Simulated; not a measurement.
# GaClF (sextet): trial inputs and their diagnosis

3 inputs are run for GaClF (sextet) as typed; the log has to tell whether the result can be used and what must change.

The runs use an electronic-structure code, Gaussian basis; the settings change from run to run.

44 further runs of the same task are left out: 16 for a known fault of the program, 12 that didn't finish, 16 set aside as unsound or not needed. Runs told in other sessions of the task aren't counted.

## (1) The system

The geometry is a PBE0/def2-TZVP stationary point (not a proven minimum) of the parent state, kept for this charge and spin. No spin-orbit coupling is included. The filled d shell of Ga may be among the frozen orbitals whatever the setting's name suggests.

3 atoms, charge 0, spin multiplicity 6.

Atoms are counted from 1 here; the program's logs count them from 0.

Bond lengths: Cl1–Ga2 2.347 Å, Ga2–F3 1.877 Å. Angles: Cl1–Ga2–F3 66.2°.

## (2) Attempt 1

in.yaml

```yaml
crystal:
  periodic: [false, false, false]
  atoms:
    - {symbol: Cl, position_ang: [0.000000, 0.223736, 1.567027]}
    - {symbol: Ga, position_ang: [0.000000, 0.282224, -0.779302]}
    - {symbol: F, position_ang: [0.000000, -1.453259, -0.064245]}
basis:
  gaussian: {orbitals: cc-pVDZ}
magnetization: {spin_polarized: false, initial_magnetization: 5}
correlation: {method: CCSDT(Q), electrons: valence}
scf: {lower_state_search: full}
output: {forces: true}
```

Launch:

```bash
dft run in.yaml --threads 1 --pin off --events-out ev --progress --plain --max-ram 2393MiB
```

What it wrote:

```text
Error: YAML parse error: error: line 10 column 23: unknown variant `CCSDT(Q)`, expected one of mp2, rpa, ccsd, ccsd_t, bccd, bccd_t, ccsdt, ccsdt_q, ccsdt_q_b, ccsdtq, fci, sc_nevpt2, fic_nevpt4_sd, fic_mrcisd_q, fic_mrcisd_q_relaxed
  --> <input>:10:23
   |
 8 |   gaussian: {orbitals: cc-pVDZ}
 9 | magnetization: {spin_polarized: false, initial_magnetization: 5}
10 | correlation: {method: CCSDT(Q), electrons: valence}
   |                       ^ unknown variant `CCSDT(Q)`, expected one of mp2, rpa, ccsd, ccsd_t, bccd, bccd_t, ccsdt, ccsdt_q, ccsdt_q_b, ccsdtq, fci, sc_nevpt2, fic_nevpt4_sd, fic_mrcisd_q, fic_mrcisd_q_relaxed
11 | scf: {lower_state_search: full}
12 | output: {forces: true}
   |
```

It took 0.03 s on 1 thread of Arm Neoverse V1, shared host.

Diagnosis: The run was refused. The method's name isn't one that the program knows. To mend it, name one from the list in the message.

## (3) Attempt 2

in.yaml

```yaml
crystal:
  periodic: [false, false, false]
  atoms:
    - {symbol: Cl, position_ang: [0.000000, 0.223736, 1.567027]}
    - {symbol: Ga, position_ang: [0.000000, 0.282224, -0.779302]}
    - {symbol: F, position_ang: [0.000000, -1.453259, -0.064245]}
basis:
  gaussian: {orbitals: STO-3G}
magnetization: {spin_polarized: false, initial_magnetization: 5}
correlation: {active_space: {ras: {orbitals: [6, 5, 1], electrons: 14, max_holes: 2, max_particles: 2}, fixed_orbitals: true}}
scf: {omitted_lower_state_checks: [cluster_reference]}
```

Launched as before.

What it wrote:

```text
Functional definition: HF
  name "HF"
  cite "Fock, Z. Phys. 61, 126 (1930) doi:10.1007/BF01340294"
  parent pbe
  exchange = exact_x
  correlation = 0
these checks for a lower state are left out or cut short: cluster_reference
346 factors; integrals over basis functions are off by at most 3.7e-5 eV
mean field evaluation 1: about -66701.3679 eV, gradient 5.3e1 eV
mean field evaluation 2: about -66701.4732 eV, gradient 5.3e1 eV
mean field evaluation 4: about -66735.8900 eV, gradient 3.4e1 eV
mean field evaluation 8: about -66751.2685 eV, gradient 1.1e1 eV
mean field evaluation 16: about -66761.8547 eV, gradient 1.3e-1 eV
mean field evaluation 32: about -66761.8545 eV, gradient 3.7e-3 eV
mean field evaluation 64: about -66761.1866 eV, gradient 3.8e-2 eV
mean field evaluation 96: about -66761.2421 eV, gradient 3.9e-1 eV
mean field evaluation 128: about -66761.7775 eV, gradient 4.9e-1 eV
mean field evaluation 160: about -66761.8539 eV, gradient 2.1e-3 eV
mean field evaluation 192: about -66757.5656 eV, gradient 4.7e0 eV
mean field evaluation 224: about -66760.7308 eV, gradient 7.2e0 eV
mean field -66761.85465237 eV, -2453.4529056642 hartree, gradient 4.9e-10 eV, S^2 8.750000; 18 other end points of the search recorded, 0 dependent functions left out
reference -66761.85465237 eV, -2453.4529056642 hartree; 31, 26 occupied and 1, 6 virtual orbitals, 346 factors
Error: 14 electrons in 12 orbitals form no window around the highest filled level of the reference
```

Wall time 6 s (1 thread of Arm Neoverse V1, shared host).

What is wrong: The run stopped with an error. The electron count of the restricted space is wrong. Fix: count the correlated electrons again.

## (4) Attempt 3

in.yaml

```yaml
crystal:
  periodic: [false, false, false]
  atoms:
    - {symbol: Cl, position_ang: [0.000000, 0.223736, 1.567027]}
    - {symbol: Ga, position_ang: [0.000000, 0.282224, -0.779302]}
    - {symbol: F, position_ang: [0.000000, -1.453259, -0.064245]}
basis:
  gaussian: {orbitals: 6-31G}
magnetization: {spin_polarized: false, initial_magnetization: 5}
correlation: {active_space: {ras: {orbitals: [11, 5, 20], electrons: 28, max_holes: 2, max_particles: 2}, fixed_orbitals: true}}
```

Launched as before.

What it wrote:

```text
Functional definition: HF
  name "HF"
  cite "Fock, Z. Phys. 61, 126 (1930) doi:10.1007/BF01340294"
  parent pbe
  exchange = exact_x
  correlation = 0
478 factors; integrals over basis functions are off by at most 4.0e-4 eV
mean field evaluation 1: about -67516.7047 eV, gradient 3.4e1 eV
mean field evaluation 2: about -67516.7778 eV, gradient 3.4e1 eV
mean field evaluation 4: about -67521.0754 eV, gradient 2.7e1 eV
mean field evaluation 8: about -67523.4535 eV, gradient 7.5e0 eV
mean field evaluation 16: about -67524.6795 eV, gradient 3.7e-1 eV
mean field evaluation 32: about -67524.4871 eV, gradient 1.4e-5 eV
mean field evaluation 64: about -67524.6852 eV, gradient 5.2e-2 eV
mean field evaluation 96: about -67524.6266 eV, gradient 1.4e0 eV
mean field evaluation 128: about -67524.6814 eV, gradient 3.8e-1 eV
mean field evaluation 160: about -67524.1171 eV, gradient 1.2e-1 eV
mean field evaluation 192: about -67517.8020 eV, gradient 2.1e1 eV
mean field evaluation 224: about -67524.4504 eV, gradient 2.9e-1 eV
mean field evaluation 256: about -67524.6860 eV, gradient 9.4e-2 eV
mean field -67524.68629843 eV, -2481.4864515909 hartree, gradient 2.3e-6 eV, S^2 8.750000; 19 other end points of the search recorded, 0 dependent functions left out
reference -67524.68629843 eV, -2481.4864515909 hartree; 31, 26 occupied and 20, 25 virtual orbitals, 478 factors
Error: 28 electrons in 36 orbitals form no window around the highest filled level of the reference
```

It took 8 s on 1 thread of Arm Neoverse V1, shared host.

**Diagnosis.** The run stopped with an error. The electron count of the restricted space is wrong. Fix: count the correlated electrons again.

## (5) Summary

```csv
attempt,level,ended,cause,time
1,'CCSDT(Q)'/cc-pVDZ,refused,the method's name isn't one that the program knows,0.03 s
2,CISD/STO-3G,stopped by an error,the electron count of the restricted space is wrong,6 s
3,CISD/6-31G,stopped by an error,the electron count of the restricted space is wrong,8 s
```

1 refused, 2 stopped by an error.
